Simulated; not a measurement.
# AlN with one O guest: a line through a two-coordinate scan

How does the energy of AlN with one O guest (13 atoms in the cell, cell charge −2) vary with place of O13 along a1, at place of O13 along a2 = 0.375?

Method: DFT LDA, scalar-relativistic, plane waves, PAW.

13 further runs of the same task are left out: 13 set aside as unsound or not needed.

### 1 The system as given

Symmetry: P6_3mc, No. 186, hexagonal system. Conventional cell: a = 3.089 Å, b = 3.089 Å, c = 4.943 Å, α = 90.00°, β = 90.00°, γ = 120.00°. Around Al (site symmetry 3m) lie 4 N at 1.88 to 1.89 Å. N (site symmetry 3m) has 4 Al at 1.88 to 1.89 Å as nearest neighbours.

Structure file:

```
Al N
1.0
     3.08884    0.00000    0.00000
    -1.54442    2.67501    0.00000
     0.00000    0.00000    4.94298
Al N
2 2
Direct
  0.33333 0.66667 0.00150
  0.66667 0.33333 0.50150
  0.33333 0.66667 0.38350
  0.66667 0.33333 0.88350
```

It is the result of an earlier relaxation at this level (volume 10.21 Å³/atom; gap on the mesh: 4.42 eV).

### 2 What is varied

Atoms count from 1 in the order of the input.

A guest moved over a lattice plane through the rigid host; the plane is (1 0 0) of the conventional cell, half-way across the widest gap between atomic layers, origin above Al4.

First coordinate, place of O13 along a1: 8 values from 0.000 to 0.875, periodic. Second coordinate, place of O13 along a2: 8 values from 0.000 to 0.875, periodic.

Nothing else is relaxed (host rigid, guest held in the plane). Points are written as (first, second).

The two vectors of the plane (Å): (1.544, -2.675, 0.000); (0.000, 0.000, -4.943).

### 3 The run at (2/8, 3/8) of the map's two axes

File input.yaml:

```yaml
crystal:
  lattice:
    - [-4.6332595461, -2.6750136462, 0.0]
    - [-4.6332595461, 2.6750136462, 0.0]
    - [-3.0888396974, 0.0, -4.9429778715]
  atoms:
    - { symbol: Al, position: [0.333832851, 0.0004995176, 0.9985014471] }
    - { symbol: Al, position: [0.0004995176, 0.6671661843, 0.9985014471] }
    - { symbol: Al, position: [0.6671661843, 0.333832851, 0.9985014471] }
    - { symbol: Al, position: [0.5004995176, 0.833832851, 0.4985014471] }
    - { symbol: Al, position: [0.1671661843, 0.5004995176, 0.4985014471] }
    - { symbol: Al, position: [0.833832851, 0.1671661843, 0.4985014471] }
    - { symbol: "N", position: [0.461167149, 0.1278338157, 0.6164985529] }
    - { symbol: "N", position: [0.1278338157, 0.7945004824, 0.6164985529] }
    - { symbol: "N", position: [0.7945004824, 0.461167149, 0.6164985529] }
    - { symbol: "N", position: [0.6278338157, 0.961167149, 0.1164985529] }
    - { symbol: "N", position: [0.2945004824, 0.6278338157, 0.1164985529] }
    - { symbol: "N", position: [0.961167149, 0.2945004824, 0.1164985529] }
    - { symbol: O, position: [0.2921034542, 0.5421661843, 0.8735014471] }
total_charge: -2
basis:
  ecutwfc: 420
kpoints:
  mp_grid: { grid: [6, 6, 4] }
hamiltonian:
  xc: lda
scf:
  occupations: { method: gaussian, width: 0.05 }
output:
  forces: true
  stress: true
  eigenvalues: true
  write_density: true
  write_potential: true
  elf: true
  volumetric_format: npy
```

Command:

```bash
$ dft run input.yaml --threads 4 --pin off --max-ram 8192MiB --backend cpu --events-out ev --progress --plain --runs-dir out
```

What it wrote, cut to the lines that bear on the results:

```text
Warning: RAYON_NUM_THREADS=4 ignored (pool sized by the plan → 4); use --threads N
[...]
Pseudopotentials: kind: paw
Pseudopotential: Al, paw, valence charge 3, recommended cutoff 420 eV (normal), Al.paw
Pseudopotential: N, paw, valence charge 5, recommended cutoff 420 eV (normal), N.paw
Pseudopotential: O, paw, valence charge 6, recommended cutoff 420 eV (normal), O.paw
Functional definition: SPW92
[...]
Crystal: 13 atoms, lattice volume = 122.527 Å³
Basis set: ecut = 420 eV, 2375 PW (Γ)
Bands: 41, of which v1, the nominal top of the filled ones, is band 28 counted from 1 (27 counted from 0)
Symmetry: 1 space group operations
Space group: P1 (ITA 1), of the structure as read, at distance tolerance 5.0e-5 Å
k-points: 76 of 144 (time reversal used)
[...]
SCF iter   1: F=—  HF=-5861.826614 eV  |F-HF|=—  |Δ(HF+E_count)|=         —  Δρ=7.30e-2  dr2=6.49e0  ethr=1.77e-3  ⟨swp⟩=7.2  Hψ=16516  notcnv=0  defer=110
[...]
SCF iter   8: F=-5859.879961 eV  HF=-5859.879961 eV  |F-HF|=3.07e-9  |Δ(HF+E_count)|=   1.87e-8  Δρ=2.53e-6  dr2=5.30e-9  ethr=1.79e-10  ⟨swp⟩=17.9  Hψ=24768  notcnv=0
[...]
SCF converged after 8 iterations
Free energy (F): -5859.879961 eV
[...]
E sigma→0 (E₀):  -5859.879626 eV
Entropy (-TS):   -0.000670 eV (-0.052 meV/atom)
Fermi energy:    12.461579 eV
[...]
--- Forces (eV/Å), atoms counted from 1 ---
  atom   1  Al    -0.26134737     0.30828238    -0.84478255
  atom   2  Al     7.79847906    21.16483264   -11.59189336
  atom   3  Al     0.97855656     1.32616153     0.65231814
  atom   4  Al     1.19890989    -0.22810209    -0.83560273
  atom   5  Al    -1.20524140     0.68606766     0.71824542
  atom   6  Al     0.13061685    -0.32921349     0.59613272
  atom   7  N      0.73020613    -0.34163397    -0.30643355
  atom   8  N      2.41211748     7.27610632     6.78277344
[...]
--- Stress (GPa, compression-positive) ---
        5.508132      15.137029       8.594169
       15.137030      31.090202     -13.274742
        8.594170     -13.274740      31.284060
  P = ⅓ Tr σ = 22.6275 GPa (226.275 kbar)
--- Band table (eV; the first three rows and the last of 76) ---
[...]
```

It took 26 s on 4 threads of Intel Xeon Platinum 8375C at 2.90GHz (Ice Lake), shared host; peak memory 0.63 GiB.

Density in a lattice plane of the grid's cell (edges 5.35 and 5.83 Å, at 0.292 of the third edge), which holds N and O.

Ten even steps from '0' (0.06 e/Å³) to '9' (7.44 e/Å³):
```
0000000001455210000000
0000000001599721000000
0000000001379951000000
0000000000135642000000
0000000000001211000000
0001100000000000000000
0000110000000000000000
0000011000000001110000
0000000000000001111000
0000000000000000011000
0000000000000000000000
0000000000000000000000
0000000000000000000000
0000000000000000000000
0000000000011110000000
0000000000013321000000
0000000000013443200000
0000000000013454310000
0000000000001234310000
0000000001111111110000
```
Columns run along the first of these edges and rows up along the second, over one cell in 22 and 20 even steps from the bottom left corner. Atoms in the plane (fractional): N at (0.63, 0.12), O at (0.54, 0.87).

ELF in the same plane.

Ten even steps from ' ' (0.01) to '@' (0.88):
```
        ......--**%%%%####**==--++**##**--  
..      ......::**%%##++==##%%==....----::..
--++++++--::....==%%%%**==**%%%%==..  ....::
++##%%%%##==::....++%%@@%%##%%%%**::    ..::
++##%%%%%%##++::....==**####**++--::..  ..::
==**##%%%%%%%%++::  ......::::::::::::....::
--++##%%%%@@@@%%++::....::::--==++**++==::..
::==**##%%@@@@@@##--..::--**##%%@@@@@@%%++::
::::==**##%%@@@@##--....--**%%@@@@@@@@@@##==
::..::--++**####++..    ::==**%%%%@@@@@@%%++
--......::--==--::      ..::==++****####**++
::..................  ..::----::::--------::
......      ....::--++******++==::..........
......        ..--**##%%%%%%%%**==--........
......        ..--**%%@@@@@@@@%%##++--::....
........        ::**%%@@%%##%%%%%%##**==::..
........        ..--**%%##::::**%%%%##++::  
    ......      ....--**##==..--%%@@%%++..  
      ......  ..--==----++******%%@@@@##..  
        ......--**%%%%##==--++##@@@@@@##::  
```
Columns run along the first of these edges and rows up along the second, over one cell in 22 and 20 even steps from the bottom left corner. Atoms in the plane (fractional): N at (0.63, 0.12), O at (0.54, 0.87).

Both are smooth fields of the valence electrons: close to the nuclei they are not physical.

Maxima of ELF outside the ion cores: 0.90 on the N–Al line, 0.7 Å from N; 0.86 on the O–Al line, 0.5 Å from O; 0.86 beside O, off the lines to its neighbours, 0.6 Å from O.

### 4 The run at (3/8, 3/8) of the map's two axes

Edit input.yaml of step 3 so:

```diff
@@ -18,3 +18,3 @@
     - { symbol: "N", position: [0.961167149, 0.2945004824, 0.1164985529] }
-    - { symbol: O, position: [0.2921034542, 0.5421661843, 0.8735014471] }
+    - { symbol: O, position: [0.3337701209, 0.458832851, 0.8735014471] }
 total_charge: -2
```

Command:

```bash
$ dft run input.yaml --threads 4 --pin off --max-ram 8192MiB --backend cpu --events-out ev --progress --plain --runs-dir out
```

What it wrote:

```text
Warning: RAYON_NUM_THREADS=4 ignored (pool sized by the plan → 4); use --threads N
Engine: dft, x86_64-unknown-linux-gnu
Pseudopotentials: kind: paw
Pseudopotential: Al, paw, valence charge 3, recommended cutoff 420 eV (normal), Al.paw
Pseudopotential: N, paw, valence charge 5, recommended cutoff 420 eV (normal), N.paw
Pseudopotential: O, paw, valence charge 6, recommended cutoff 420 eV (normal), O.paw
Functional definition: SPW92
  exchange = slater_x
  correlation = pw_c
Crystal: 13 atoms, lattice volume = 122.527 Å³
Basis set: ecut = 420 eV, 2375 PW (Γ)
Bands: 41, of which v1, the nominal top of the filled ones, is band 28 counted from 1 (27 counted from 0)
Symmetry: 1 space group operations
Space group: P1 (ITA 1), of the structure as read, at distance tolerance 5.0e-5 Å
k-points: 76 of 144 (time reversal used)
Non-local potential: Al, projectors of the file, l = 0: 2, l = 1: 2, l = 2: 1
Non-local potential: N, projectors of the file, l = 0: 2, l = 1: 2, l = 2: 1
Non-local potential: O, projectors of the file, l = 0: 2, l = 1: 2, l = 2: 1
PAW form: soft (Blöchl's): semilocal exchange-correlation on the pseudo side does not see the compensation charge
PAW frozen core: Al, regenerated for the run's functional, and the local potential with it (the file was generated under x = pbe(κ = 0.804, μ = 0.2195149727645171), c = pbe(β = 0.06672455060314922))
PAW frozen core: N, regenerated for the run's functional, and the local potential with it (the file was generated under x = pbe(κ = 0.804, μ = 0.2195149727645171), c = pbe(β = 0.06672455060314922))
PAW frozen core: O, regenerated for the run's functional, and the local potential with it (the file was generated under x = pbe(κ = 0.804, μ = 0.2195149727645171), c = pbe(β = 0.06672455060314922))
PAW one-centre angular grid: Al, 110 points (default); XC on 64 Gauss nodes
PAW one-centre angular grid: N, 110 points (default); XC on 64 Gauss nodes
PAW one-centre angular grid: O, 110 points (default); XC on 64 Gauss nodes
Initial density: superposition of atomic densities (neutral atoms scaled as one to the charged cell's electrons: chi_scale 0, normalization atom), corrected by the library's trained network
Initial wavefunctions: pseudopotential atomic-orbital guess
Functional: x = slater, c = lda
SCF iter   1: F=—  HF=-5867.858382 eV  |F-HF|=—  |Δ(HF+E_count)|=         —  Δρ=6.38e-2  dr2=4.71e0  ethr=1.77e-3  ⟨swp⟩=6.9  Hψ=15951  notcnv=0  defer=70
preconditioner: auto → Resta (q_TF=auto, 2.395 Å⁻¹)  ε∞=4.7  [insulator: Δε(μ)=1.484 eV  Ē_g=13.079 eV  σ=0.050 eV  W_gap=1.00  n_scr=26 (ndim 8)  ℏωp=25.1 eV  f_vac=0.000  D(μ)=0.00/eV (n_scr^D=0)  ε∞_Penn≈4.7]
SCF iter   2: F=—  HF=-5866.467563 eV  |F-HF|=—  |Δ(HF+E_count)|=    1.39e0  Δρ=1.88e-2  dr2=2.23e-1  ethr=1.77e-3  ⟨swp⟩=2.9  Hψ=6287  notcnv=0  defer=621
SCF iter   3: F=—  HF=-5866.410208 eV  |F-HF|=—  |Δ(HF+E_count)|=   5.74e-2  Δρ=8.25e-3  dr2=5.87e-2  ethr=3.98e-4  ⟨swp⟩=2.0  Hψ=2840  notcnv=0  defer=621
SCF iter   4: F=—  HF=-5866.392728 eV  |F-HF|=—  |Δ(HF+E_count)|=   1.75e-2  Δρ=3.62e-3  dr2=1.30e-2  ethr=1.05e-4  ⟨swp⟩=2.3  Hψ=4654  notcnv=0  defer=621
SCF iter   5: F=—  HF=-5866.389813 eV  |F-HF|=—  |Δ(HF+E_count)|=   2.91e-3  Δρ=8.15e-4  dr2=5.62e-4  ethr=2.33e-5  ⟨swp⟩=2.0  Hψ=5859  notcnv=0  defer=620
SCF iter   6: F=—  HF=-5866.389712 eV  |F-HF|=—  |Δ(HF+E_count)|=   1.01e-4  Δρ=2.51e-4  dr2=7.39e-5  ethr=1.00e-6  ⟨swp⟩=2.8  Hψ=4411  notcnv=0  defer=620
SCF iter   7: F=—  HF=-5866.389694 eV  |F-HF|=—  |Δ(HF+E_count)|=   1.81e-5  Δρ=6.37e-5  dr2=3.02e-6  ethr=1.32e-7  ⟨swp⟩=2.0  Hψ=4599  notcnv=0  defer=620
SCF iter   8: F=—  HF=-5866.389694 eV  |F-HF|=—  |Δ(HF+E_count)|=   4.12e-7  Δρ=1.54e-5  dr2=2.32e-7  ethr=5.40e-9  ⟨swp⟩=2.8  Hψ=4479  notcnv=0  defer=620
SCF iter   9: F=-5866.389694 eV  HF=-5866.389694 eV  |F-HF|=1.31e-8  |Δ(HF+E_count)|=   8.77e-9  Δρ=3.84e-6  dr2=1.80e-8  ethr=1.79e-10  ⟨swp⟩=15.8  Hψ=22652  notcnv=0
SCF 1 converged in 9 iterations: F = -5866.389694 eV  dr2 = 1.80e-8
SCF converged after 9 iterations
Free energy (F): -5866.389694 eV
Harris-Foulkes:  -5866.389694 eV  (|F-HF|=1.31e-8)
Internal energy: -5866.389694 eV  (E = F + TS)
E sigma→0 (E₀):  -5866.389694 eV
Fermi energy:    11.630659 eV
--- Per-component energies (eV) ---
  E_band       = 151.163796
  E_kinetic    = 1190.842516
  E_local      = -1804.317400  (includes V_loc(G=0)·N_el)
  E_nonlocal   = 407.172183
  E_hartree    = 661.920974
  E_xc         = -704.360641
  E_vxc        = -775.066565  (∫ρ·V_xc dr)
  E_paw        = -3525.376699  (= ΣΔE_a)
  E_vpaw       = -191.312297  (= ΣTr[D̂ρ^β])
  E_aug_tail   = 0.003176  (compensation charges beyond the density's cutoff)
  E_ewald      = -2093.185287
  E_core_change = 0.911485  (= ΣΔE_core)
  E_smearing   = -0.000000  (= −TS)
  E_closure    = 0.000000  (closes the sum)
  E_deformation_potential = -36.752136  (in the stress; not in F)
  Σ components = -5866.389694   (vs F -5866.389694, Δ=0.00e0)
--- Forces (eV/Å), atoms counted from 1 ---
  atom   1  Al    -1.68216534     1.26262324    -0.01007618
  atom   2  Al     0.38583664     1.87917818    -1.01085850
  atom   3  Al     2.07470664     1.78324929     0.67452985
  atom   4  Al     1.07799787    -0.39848843    -0.76450956
  atom   5  Al    -1.05134828     0.23278578     0.24114115
  atom   6  Al     0.11006720     0.11952041     0.39838492
  atom   7  N      1.62502059    -0.98114009     0.68894079
  atom   8  N      0.48565768     5.97724585     4.14055726
  atom   9  N     -2.22948198    -2.14691409     1.91001836
  atom  10  N      0.08615522    -2.17584667    -1.18510339
  atom  11  N     -6.39079191     2.61043501    -5.29012669
  atom  12  N      3.41789362     1.80464883    -2.03980679
  atom  13  O      2.09044855    -9.96731300     2.24690445
  max |Σ_I F_I| component: 1.57e-5 eV/Å
--- Stress (GPa, compression-positive) ---
        0.295624       1.486262       5.229656
        1.486261       9.552542      -3.448073
        5.229656      -3.448072      10.855027
  P = ⅓ Tr σ = 6.9011 GPa (69.011 kbar)
--- Band table (eV; the first three rows and the last of 76) ---
  k-point 0: bands = ["-9.3986", "-6.2316", "-5.3713", "-5.0497", "-4.8855", "-4.8433", "-4.3540", "1.5896", "1.9615", "2.0679", "2.5244", "2.6739", "2.7738", "3.4898", "3.7571", "5.7026", "5.8355", "6.1661", "6.2653", "6.4144", "6.6600", "6.6730", "7.1981", "7.2972", "7.4030", "8.9979", "10.0190", "10.8550", "12.1211", "13.6650", "14.5669", "14.7854", "15.3806", "15.5721", "15.6918", "16.4533", "16.8899", "17.4589", "18.8185", "19.0772", "19.3901"]
  k-point 1: bands = ["-9.2911", "-6.5002", "-5.5049", "-5.0677", "-4.9039", "-4.8456", "-4.1846", "2.0102", "2.0968", "2.1804", "2.7784", "3.0160", "3.2618", "3.3658", "4.4363", "4.7239", "4.8764", "5.4109", "6.3476", "6.4575", "6.6949", "6.7377", "6.8030", "7.1342", "7.2360", "9.1080", "10.1082", "10.8650", "12.6348", "13.3662", "14.5290", "14.9802", "15.4452", "15.8158", "15.8863", "17.0566", "17.2162", "17.4152", "18.6350", "18.8741", "19.0637"]
  k-point 2: bands = ["-9.1660", "-6.7847", "-5.5773", "-5.0830", "-4.9145", "-4.8652", "-4.0690", "2.3682", "2.4874", "2.5314", "2.9844", "3.2283", "3.5047", "3.6658", "4.2701", "4.5428", "4.9261", "5.0228", "5.5096", "5.6423", "6.1988", "6.7403", "6.8374", "6.9746", "7.1530", "9.3368", "10.2348", "10.9686", "12.6617", "13.5705", "14.6802", "14.7122", "15.6491", "16.5141", "16.6125", "16.9424", "17.2657", "17.2871", "17.8887", "18.7059", "18.8101"]
  k-point 75: bands = ["-9.0738", "-6.6092", "-5.7291", "-5.2350", "-5.0638", "-4.9579", "-3.9055", "1.2891", "1.8459", "2.1699", "2.9488", "3.6304", "3.8457", "4.1982", "5.0152", "5.0937", "5.6727", "5.7766", "5.8287", "5.9175", "6.1549", "6.3534", "6.6602", "6.8917", "7.0475", "9.0259", "10.1411", "11.0321", "12.9313", "13.1797", "14.2052", "14.5162", "14.8693", "15.9296", "16.3512", "16.6476", "16.7440", "17.0546", "17.4173", "18.5730", "18.6763"]
```

Run time: 21 s. Hardware: 4 threads of Intel Xeon Platinum 8375C at 2.90GHz (Ice Lake), shared host; peak memory 0.62 GiB.

Density in a lattice plane of the grid's cell (edges 5.35 and 5.83 Å, at 0.459 of the third edge), which holds N and O.

Values in e/Å³, 12 rows by 12 columns:
```
0.31 0.30 0.94 4.50 6.29 2.26 0.50 0.18 0.13 0.17 0.22 0.28
0.12 0.14 0.37 2.20 6.66 4.51 0.91 0.33 0.39 0.36 0.21 0.13
0.12 0.11 0.16 0.40 1.26 1.58 0.65 0.40 0.96 1.34 0.69 0.25
0.28 0.14 0.16 0.18 0.21 0.25 0.23 0.35 1.51 3.63 2.70 0.85
0.57 0.15 0.09 0.16 0.18 0.12 0.11 0.21 0.83 2.98 3.52 1.87
0.60 0.20 0.07 0.09 0.18 0.14 0.09 0.11 0.28 0.80 1.47 1.19
0.28 0.22 0.14 0.13 0.18 0.15 0.09 0.08 0.12 0.21 0.33 0.35
0.12 0.15 0.25 0.36 0.32 0.18 0.10 0.07 0.09 0.13 0.14 0.13
0.13 0.12 0.25 0.53 0.66 0.39 0.17 0.10 0.12 0.20 0.26 0.21
0.31 0.16 0.21 0.51 0.99 0.84 0.39 0.17 0.17 0.33 0.61 0.61
0.72 0.31 0.31 0.40 0.60 0.79 0.56 0.26 0.20 0.37 0.81 1.16
0.73 0.45 0.81 1.55 1.10 0.54 0.36 0.18 0.13 0.26 0.48 0.80
```
Columns run along the first of these edges and rows up along the second, over one cell in 12 and 12 even steps from the bottom left corner. Atoms in the plane (fractional): N at (0.79, 0.62), O at (0.33, 0.87).

ELF in the same plane.

Ten even steps from ' ' (0.01) to '@' (0.87):
```
##==::==%%@@%%%%%%##++--..      ..--++######
==::..--%%@@**==**@@%%**::      ....::--====
......::**%%%%++++%%@@##--..--++**==--::....
      ..--**@@@@%%%%@@**::::++%%@@%%**--....
....  ....::++%%@@@@%%++..::**@@@@@@@@##++::
--............--++##**--..::##%%%%%%%%%%%%**
##--    ..........::::....--##%%**::==##@@%%
@@++        ......      ..--##@@##::..++@@@@
@@**..        ......      ::**%%@@##++##@@@@
@@##::        ..::::..    ..==##%%@@%%%%@@@@
##**::          ..::....  ..::==**########%%
==--::....    ....::....    ....::--========
....::--==++++==--::....      ..............
  ....--**##%%##**==::..    ....::::::......
......--**##%%%%%%##++::..  ..::--==++====::
--....::==##%%@@@@%%##++::....::==**######**
##--....::==**%%@@@@@@%%++::..--++**%%%%@@@@
@@++........::==##@@@@@@##--::--++##%%@@@@@@
@@++::--++++--::--++**##**--..::++##%%@@@@@@
%%++::==%%@@%%##==::::--::..    --**%%%%@@@@
```
Columns run along the first of these edges and rows up along the second, over one cell in 22 and 20 even steps from the bottom left corner. Atoms in the plane (fractional): N at (0.79, 0.62), O at (0.33, 0.87).

Both are smooth fields of the valence electrons: close to the nuclei they are not physical.

Outside the cores ELF peaks at 0.89 on the N–Al line, 0.7 Å from N; 0.87 on the O–Al line, 0.7 Å from O; 0.85 beside O, off the lines to its neighbours, 0.6 Å from O.

### 5 Variant: ecutwfc 700 eV

Edit input.yaml of step 4 so:

```diff
@@ -21,3 +21,3 @@
 basis:
-  ecutwfc: 420
+  ecutwfc: "700 eV"
 kpoints:
@@ -30,7 +30,3 @@
   forces: true
+  eigenvalues: true
   stress: true
-  eigenvalues: true
-  write_density: true
-  write_potential: true
-  elf: true
-  volumetric_format: npy
```

Command:

```bash
$ dft run input.yaml --threads 4 --pin off --max-ram 8192MiB --backend cpu --events-out ev --progress --plain --runs-dir out
```

What it wrote, cut to the lines that bear on the results:

```text
Warning: RAYON_NUM_THREADS=4 ignored (pool sized by the plan → 4); use --threads N
[...]
Pseudopotentials: kind: paw
Pseudopotential: Al, paw, valence charge 3, recommended cutoff 420 eV (normal), Al.paw
Pseudopotential: N, paw, valence charge 5, recommended cutoff 420 eV (normal), N.paw
Pseudopotential: O, paw, valence charge 6, recommended cutoff 420 eV (normal), O.paw
Functional definition: SPW92
[...]
Crystal: 13 atoms, lattice volume = 122.527 Å³
Basis set: ecut = 700 eV, 5145 PW (Γ)
Bands: 41, of which v1, the nominal top of the filled ones, is band 28 counted from 1 (27 counted from 0)
Symmetry: 1 space group operations
Space group: P1 (ITA 1), of the structure as read, at distance tolerance 5.0e-5 Å
k-points: 76 of 144 (time reversal used)
[...]
SCF iter   1: F=—  HF=-5867.904046 eV  |F-HF|=—  |Δ(HF+E_count)|=         —  Δρ=6.37e-2  dr2=4.70e0  ethr=1.77e-3  ⟨swp⟩=6.9  Hψ=16096  notcnv=0  defer=73
[...]
SCF iter   9: F=-5866.441862 eV  HF=-5866.441863 eV  |F-HF|=1.16e-8  |Δ(HF+E_count)|=   9.65e-9  Δρ=3.67e-6  dr2=1.65e-8  ethr=1.79e-10  ⟨swp⟩=11.6  Hψ=10717  notcnv=0
[...]
SCF converged after 9 iterations
Free energy (F): -5866.441862 eV
[...]
E sigma→0 (E₀):  -5866.441862 eV
Fermi energy:    11.631435 eV
[...]
--- Forces (eV/Å), atoms counted from 1 ---
  atom   1  Al    -1.68187059     1.26239819    -0.01012238
  atom   2  Al     0.38575101     1.87985202    -1.01111178
  atom   3  Al     2.07462213     1.78321080     0.67440680
  atom   4  Al     1.07788155    -0.39848235    -0.76454728
  atom   5  Al    -1.05130801     0.23272565     0.24138054
  atom   6  Al     0.11005220     0.11949913     0.39843955
  atom   7  N      1.62485052    -0.98112718     0.68896679
  atom   8  N      0.48585343     5.97716996     4.14031796
[...]
--- Stress (GPa, compression-positive) ---
        0.298909       1.486910       5.228400
        1.486910       9.557940      -3.449379
        5.228400      -3.449379      10.871907
  P = ⅓ Tr σ = 6.9096 GPa (69.096 kbar)
--- Band table (eV; the first three rows and the last of 76) ---
[...]
```

Wall time 24 s (4 threads of Intel Xeon Platinum 8375C at 2.90GHz (Ice Lake), shared host); peak memory 0.93 GiB.

| run | ending | energy change | pressure (GPa) | gap (eV) | force (eV/Å) | cycles | time |
| --- | --- | --- | --- | --- | --- | --- | --- |
| step 4 | converged | 0 | 6.9 | 0.98 | 10.43 | 9 | 21 s |
| variant | converged | -4.0 meV/atom | 6.9 | 0.98 | 10.43 | 9 | 24 s |

Changing the cutoff moves the energy by -4.0 meV/atom. More plane waves (700 against 420 eV) lower the energy, so the reference carries about that much basis error.

(Continued in part 2 of 2.)
